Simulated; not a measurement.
# AlInSb2: two normal modes frozen in, part 2 of 2

Aim: map the energy of AlInSb₂ (P-4m2, No. 115; 4 atoms in the cell) over two coordinates, and find its wells, ridges and stiffness.

DFT PBEsol, scalar-relativistic, plane waves, PAW. Earlier steps stand in the parts before.

### Step 12. Changed: ecutwfc 700 eV, mp_grid.shift [0.5, 0.5, 0.5]

Input file input.yaml:

```yaml
crystal:
  lattice:
    - [4.4775490561, 0.0, 0.0]
    - [0.0, 4.4775490561, 0.0]
    - [0.0, 0.0, 6.3307047689]
  atoms:
    - { symbol: Al, position: [-0.0873245597, -0.0873245597, 0.0] }
    - { symbol: In, position: [0.5605442939, 0.5605442939, 0.5] }
    - { symbol: Sb, position: [0.0481987071, 0.4140596391, 0.2334933427] }
    - { symbol: Sb, position: [0.4140596391, 0.0481987071, 0.7665066573] }
basis:
  ecutwfc: "700 eV"
kpoints:
  mp_grid: { grid: [8, 8, 6], shift: [0.5, 0.5, 0.5] }
hamiltonian:
  xc: pbesol
scf:
  occupations: { method: gaussian, width: 0.05 }
output:
  forces: true
  eigenvalues: true
  stress: true
```

The run is started by

```console
$ dft run input.yaml --threads 1 --pin off --max-ram 2048MiB --backend cpu --events-out ev --progress --plain --runs-dir out
```

Standard output, cut to the lines that bear on the results:

```text
Warning: RAYON_NUM_THREADS=1 ignored (pool sized by the plan → 1); use --threads N
[...]
Pseudopotentials: kind: paw
Pseudopotential: Al, paw, valence charge 3, recommended cutoff 420 eV (normal), Al.paw
Pseudopotential: In, paw, valence charge 13, recommended cutoff 420 eV (normal), In.paw
Pseudopotential: Sb, paw, valence charge 15, recommended cutoff 420 eV (normal), Sb.paw
Functional definition: PBEsol
[...]
Crystal: 4 atoms, lattice volume = 126.921 Å³
[...]
  atom   1  Al     0.13097139     0.13097139     0.00000000
  atom   2  In    -0.21698739    -0.21698739     0.00000000
  atom   3  Sb    -0.33782276     0.42383940    -0.05712273
  atom   4  Sb     0.42383940    -0.33782276     0.05712273
[...]
--- Stress (GPa, compression-positive) ---
       -2.211457       0.548440      -0.372621
        0.548440      -2.211457       0.372621
       -0.372620       0.372620      -1.809731
  P = ⅓ Tr σ = -2.0775 GPa (-20.775 kbar)
--- Band table (eV; the first three rows and the last of 108) ---
[... band rows left out ...]
[...]
```

It took 31 s on 1 thread of Intel Xeon 6975P-C (Granite Rapids), shared host; peak memory 0.89 GiB.

```tsv
run	ending	energy change	pressure (GPa)	gap (eV)	force (eV/Å)	cycles	time
step 11	converged	0	-2.1	0.15	0.54	7	16 s
variant	converged	-1.8 meV/atom	-2.1	0.35	0.55	7	31 s
```

Changing the cutoff and k-point mesh moves the energy by -1.8 meV/atom, and the gap on the mesh goes from 0.15 to 0.35 eV. More than one kind of setting changed, and this run alone doesn't tell their shares apart. A gap read on a mesh depends on which points the mesh holds, and a coarse mesh shifts the density too. Cost: 31 s against 16 s.

### Step 13. Grid point (−0.39 Å, 0.00 Å)

Input file input.yaml:

```yaml
crystal:
  lattice:
    - [4.4775490561, 0.0, 0.0]
    - [0.0, 4.4775490561, 0.0]
    - [0.0, 0.0, 6.3307047689]
  atoms:
    - { symbol: Al, position: [-0.0873245597, 0.0, 0.0] }
    - { symbol: In, position: [0.5605442939, 0.5, 0.5] }
    - { symbol: Sb, position: [0.0481987071, 0.5, 0.2334933427] }
    - { symbol: Sb, position: [0.4140596391, 0.0, 0.7665066573] }
basis:
  ecutwfc: 420
kpoints:
  mp_grid: { grid: [8, 8, 6] }
hamiltonian:
  xc: pbesol
scf:
  occupations: { method: gaussian, width: 0.05 }
output:
  forces: true
  stress: true
  eigenvalues: true
```

The run is started by

```console
$ dft run input.yaml --threads 1 --pin off --max-ram 2048MiB --backend cpu --events-out ev --progress --plain --runs-dir out
```

Standard output, cut to the lines that bear on the results:

```text
[...]
SCF converged after 7 iterations
Free energy (F): -18866.297697 eV
[...]
E sigma→0 (E₀):  -18866.297694 eV
Entropy (-TS):   -0.000005 eV (-0.001 meV/atom)
Fermi energy:    6.993448 eV
[...]
--- Forces (eV/Å), atoms counted from 1 ---
  atom   1  Al     0.18449326     0.00000000     0.35424673
  atom   2  In    -0.38194029     0.00000000     0.49232775
  atom   3  Sb    -0.34244452     0.00000000    -0.44987769
  atom   4  Sb     0.53988896     0.00000000    -0.39669588
[...]
--- Stress (GPa, compression-positive) ---
       -0.446487       0.000000      -0.547696
        0.000000      -1.856527       0.000000
       -0.547696       0.000000      -0.849586
  P = ⅓ Tr σ = -1.0509 GPa (-10.509 kbar)
--- Band table (eV; the first three rows and the last of 130) ---
[... band rows left out ...]
[...]
```

Run time: 20 s. Hardware: 1 thread of Intel Xeon 6975P-C (Granite Rapids), shared host; peak memory 0.63 GiB.

Energy on the map's scale: 193 meV.

### Step 14. Grid point (−0.13 Å, 0.00 Å)

Input file input.yaml:

```yaml
crystal:
  lattice:
    - [4.4775490561, 0.0, 0.0]
    - [0.0, 4.4775490561, 0.0]
    - [0.0, 0.0, 6.3307047689]
  atoms:
    - { symbol: Al, position: [-0.029100742, 0.0, 0.0] }
    - { symbol: In, position: [0.5201762698, 0.5, 0.5] }
    - { symbol: Sb, position: [0.0160621267, 0.5, 0.2334933427] }
    - { symbol: Sb, position: [0.4713605396, 0.0, 0.7665066573] }
basis:
  ecutwfc: 420
kpoints:
  mp_grid: { grid: [8, 8, 6] }
hamiltonian:
  xc: pbesol
scf:
  occupations: { method: gaussian, width: 0.05 }
output:
  forces: true
  stress: true
  eigenvalues: true
```

The run is started by

```console
$ dft run input.yaml --threads 1 --pin off --max-ram 2048MiB --backend cpu --events-out ev --progress --plain --runs-dir out
```

Standard output, cut to the lines that bear on the results:

```text
Warning: RAYON_NUM_THREADS=1 ignored (pool sized by the plan → 1); use --threads N
[...]
[... 5 set-up lines as earlier in the session ...]
[...]
Crystal: 4 atoms, lattice volume = 126.921 Å³
[...]
  atom   1  Al     0.03336541     0.00000000     0.04552378
  atom   2  In    -0.09156928     0.00000000     0.06487524
  atom   3  Sb    -0.07846774     0.00000000    -0.05813452
  atom   4  Sb     0.13667097     0.00000000    -0.05226295
[...]
--- Stress (GPa, compression-positive) ---
       -0.032515       0.000000      -0.165714
        0.000000      -0.250757       0.000000
       -0.165713       0.000000      -0.119295
  P = ⅓ Tr σ = -0.1342 GPa (-1.342 kbar)
--- Band table (eV; the first three rows and the last of 130) ---
[... band rows left out ...]
[...]
```

Run time: 22 s. Hardware: 1 thread of Intel Xeon 6975P-C (Granite Rapids), shared host; peak memory 0.63 GiB.

Energy on the map's scale: 17 meV.

### Step 15. Point (−0.39 Å, −0.26 Å)

Input file input.yaml:

```yaml
crystal:
  lattice:
    - [4.4775490561, 0.0, 0.0]
    - [0.0, 4.4775490561, 0.0]
    - [0.0, 0.0, 6.3307047689]
  atoms:
    - { symbol: Al, position: [-0.0873245597, -0.0582238177, 0.0] }
    - { symbol: In, position: [0.5605442939, 0.5403680241, 0.5] }
    - { symbol: Sb, position: [0.0481987071, 0.4426990995, 0.2334933427] }
    - { symbol: Sb, position: [0.4140596391, 0.0321365804, 0.7665066573] }
basis:
  ecutwfc: 420
kpoints:
  mp_grid: { grid: [8, 8, 6] }
hamiltonian:
  xc: pbesol
scf:
  occupations: { method: gaussian, width: 0.05 }
output:
  forces: true
  stress: true
  eigenvalues: true
```

The run is started by

```console
$ dft run input.yaml --threads 1 --pin off --max-ram 2048MiB --backend cpu --events-out ev --progress --plain --runs-dir out
```

Standard output, cut to the lines that bear on the results:

```text
Warning: RAYON_NUM_THREADS=1 ignored (pool sized by the plan → 1); use --threads N
[...]
[... 5 set-up lines as earlier in the session ...]
[...]
Crystal: 4 atoms, lattice volume = 126.921 Å³
[...]
  atom   1  Al     0.16064291     0.04932252     0.18162381
  atom   2  In    -0.30077459    -0.09712392     0.24764966
  atom   3  Sb    -0.34335009     0.23000715    -0.25573988
  atom   4  Sb     0.48348644    -0.18220365    -0.17353342
[...]
--- Stress (GPa, compression-positive) ---
       -1.333692       0.363395      -0.457324
        0.363395      -1.973142       0.213553
       -0.457323       0.213552      -1.353951
  P = ⅓ Tr σ = -1.5536 GPa (-15.536 kbar)
--- Band table (eV; the first three rows and the last of 196) ---
[... band rows left out ...]
[...]
```

Wall time 29 s (1 thread of Intel Xeon 6975P-C (Granite Rapids), shared host); peak memory 0.77 GiB.

Energy on the map's scale: 241 meV.

### Step 16. Grid point (−0.26 Å, −0.26 Å)

Input file input.yaml:

```yaml
crystal:
  lattice:
    - [4.4775490561, 0.0, 0.0]
    - [0.0, 4.4775490561, 0.0]
    - [0.0, 0.0, 6.3307047689]
  atoms:
    - { symbol: Al, position: [-0.0582238177, -0.0582238177, 0.0] }
    - { symbol: In, position: [0.5403680241, 0.5403680241, 0.5] }
    - { symbol: Sb, position: [0.0321365804, 0.4426990995, 0.2334933427] }
    - { symbol: Sb, position: [0.4426990995, 0.0321365804, 0.7665066573] }
basis:
  ecutwfc: 420
kpoints:
  mp_grid: { grid: [8, 8, 6] }
hamiltonian:
  xc: pbesol
scf:
  occupations: { method: gaussian, width: 0.05 }
output:
  forces: true
  stress: true
  eigenvalues: true
```

The run is started by

```console
$ dft run input.yaml --threads 1 --pin off --max-ram 2048MiB --backend cpu --events-out ev --progress --plain --runs-dir out
```

Standard output, cut to the lines that bear on the results:

```text
Warning: RAYON_NUM_THREADS=1 ignored (pool sized by the plan → 1); use --threads N
[...]
[... 5 set-up lines as earlier in the session ...]
[...]
Crystal: 4 atoms, lattice volume = 126.921 Å³
[...]
  atom   1  Al     0.07175623     0.07175623     0.00000000
  atom   2  In    -0.15721825    -0.15721825     0.00000000
  atom   3  Sb    -0.18829674     0.27375880    -0.02415474
  atom   4  Sb     0.27375880    -0.18829674     0.02415474
[...]
--- Stress (GPa, compression-positive) ---
       -1.071003       0.231583      -0.282874
        0.231583      -1.071003       0.282874
       -0.282873       0.282873      -0.906220
  P = ⅓ Tr σ = -1.0161 GPa (-10.161 kbar)
--- Band table (eV; the first three rows and the last of 114) ---
[... band rows left out ...]
[...]
```

Run time: 19 s. Hardware: 1 thread of Intel Xeon 6975P-C (Granite Rapids), shared host; peak memory 0.6 GiB.

On the map this point reads 139 meV.

### Step 17. Grid point (−0.26 Å, 0.00 Å)

Input file input.yaml:

```yaml
crystal:
  lattice:
    - [4.4775490561, 0.0, 0.0]
    - [0.0, 4.4775490561, 0.0]
    - [0.0, 0.0, 6.3307047689]
  atoms:
    - { symbol: Al, position: [-0.0582238177, 0.0, 0.0] }
    - { symbol: In, position: [0.5403680241, 0.5, 0.5] }
    - { symbol: Sb, position: [0.0321365804, 0.5, 0.2334933427] }
    - { symbol: Sb, position: [0.4426990995, 0.0, 0.7665066573] }
basis:
  ecutwfc: 420
kpoints:
  mp_grid: { grid: [8, 8, 6] }
hamiltonian:
  xc: pbesol
scf:
  occupations: { method: gaussian, width: 0.05 }
output:
  forces: true
  stress: true
  eigenvalues: true
```

The run is started by

```console
$ dft run input.yaml --threads 1 --pin off --max-ram 2048MiB --backend cpu --events-out ev --progress --plain --runs-dir out
```

Standard output, cut to the lines that bear on the results:

```text
[...]
SCF converged after 7 iterations
Free energy (F): -18866.414671 eV
[...]
E sigma→0 (E₀):  -18866.414671 eV
Fermi energy:    6.941244 eV
[...]
--- Forces (eV/Å), atoms counted from 1 ---
  atom   1  Al     0.09037525     0.00000000     0.17276317
  atom   2  In    -0.21398311     0.00000000     0.24281955
  atom   3  Sb    -0.18844123     0.00000000    -0.21923159
  atom   4  Sb     0.31204938     0.00000000    -0.19635344
[...]
--- Stress (GPa, compression-positive) ---
       -0.158971       0.000000      -0.345391
        0.000000      -0.932875       0.000000
       -0.345390       0.000000      -0.437776
  P = ⅓ Tr σ = -0.5099 GPa (-5.099 kbar)
--- Band table (eV; the first three rows and the last of 130) ---
[... band rows left out ...]
[...]
```

Run time: 20 s. Hardware: 1 thread of Intel Xeon 6975P-C (Granite Rapids), shared host; peak memory 0.63 GiB.

On the map this point reads 76 meV.

### Step 18. Energy over the grid

10 points were computed, 39 more follow by symmetry. Energies in meV, from the relaxed high-symmetry cell:

```tsv
amplitude of mode 5 (47 cm⁻¹), largest displacement (Å) ↓, amplitude of mode 4 (47 cm⁻¹), largest displacement (Å) →	−0.39	−0.26	−0.13	0.00	0.13	0.26	0.39
0.39	326	241	203	193	203	241	326
0.26	241	139	90	76	90	139	241
0.13	203	90	34	17	34	90	203
0.00	193	76	17	0	17	76	193
−0.13	203	90	34	17	34	90	203
−0.26	241	139	90	76	90	139	241
−0.39	326	241	203	193	203	241	326
```

On the same grid, pressure (GPa):

| amplitude of mode 5 (47 cm⁻¹), largest displacement (Å) ↓, amplitude of mode 4 (47 cm⁻¹), largest displacement (Å) → | −0.39 | −0.26 | −0.13 | 0.00 | 0.13 | 0.26 | 0.39 |
| --- | --- | --- | --- | --- | --- | --- | --- |
| 0.39 | −2.09 | −1.55 | −1.18 | −1.05 | −1.18 | −1.55 | −2.09 |
| 0.26 | −1.55 | −1.02 | −0.64 | −0.51 | −0.64 | −1.02 | −1.55 |
| 0.13 | −1.18 | −0.64 | −0.27 | −0.13 | −0.27 | −0.64 | −1.18 |
| 0.00 | −1.05 | −0.51 | −0.13 | 0.00 | −0.13 | −0.51 | −1.05 |
| −0.13 | −1.18 | −0.64 | −0.27 | −0.13 | −0.27 | −0.64 | −1.18 |
| −0.26 | −1.55 | −1.02 | −0.64 | −0.51 | −0.64 | −1.02 | −1.55 |
| −0.39 | −2.09 | −1.55 | −1.18 | −1.05 | −1.18 | −1.55 | −2.09 |

### Step 19. Summary of results

What follows sums up all 2 parts. Changes of volume or cell count from the first structure of part 1.

| quantity | value |
| --- | --- |
| relaxed cell | a = 4.478 Å, b = 4.478 Å, c = 6.331 Å, α = 90.00°, β = 90.00°, γ = 90.00° |
| space group (0.01 Å) | P-4m2 (No. 115) |
| volume | 31.73 Å³/atom |
| formation energy (elements from runs with the same settings, not shown) | -0.09 eV/atom |
| lowest point | (0.00 Å, 0.00 Å), 0 meV |
| highest computed point | (−0.39 Å, −0.39 Å), 326 meV above the lowest |
| modes | 12 from 0 to 307 cm⁻¹ |
| pressure (GPa) | −2.09 at (−0.39 Å, −0.39 Å) to 0.00 at (0.00 Å, 0.00 Å); 0.00 at the lowest point |
| time for all points | 3.8 min on 1 thread, shared host |
| step 5, run with mp_grid.shift [0.5, 0.5, 0.5], dr2_threshold 0.0001, mixing.algorithm msr1, mixing.beta 0.9 (against step 4) | converged, 6 SCF cycles; not a sound result |
| step 12, run with ecutwfc 700 eV, mp_grid.shift [0.5, 0.5, 0.5] (against step 11) | -1.8 meV/atom; the gap on the mesh goes from 0.15 to 0.35 eV |

In words: The cell shrank by 1.5 % in volume on relaxing. The cell is stable against its own zone-centre modes, which says nothing of other wave vectors. The lowest computed point is at (0.00 Å, 0.00 Å), which is the relaxed high-symmetry cell itself. No other kind of well shows on this grid. The highest computed point, (−0.39 Å, −0.39 Å), lies 326 meV above the lowest. Round the minimum the two coordinates are nearly uncoupled. A rigid map gives upper bounds: relaxing the other coordinates can only lower a point. These runs have no spin-orbit coupling; with Sb it would split and shift bands.

The gaps are Kohn-Sham values of a semilocal functional, not quasiparticle or optical gaps. Such gaps usually fall short of the measured ones; spin-orbit coupling, left out here, narrows gaps with Sb, so the two errors partly cancel.
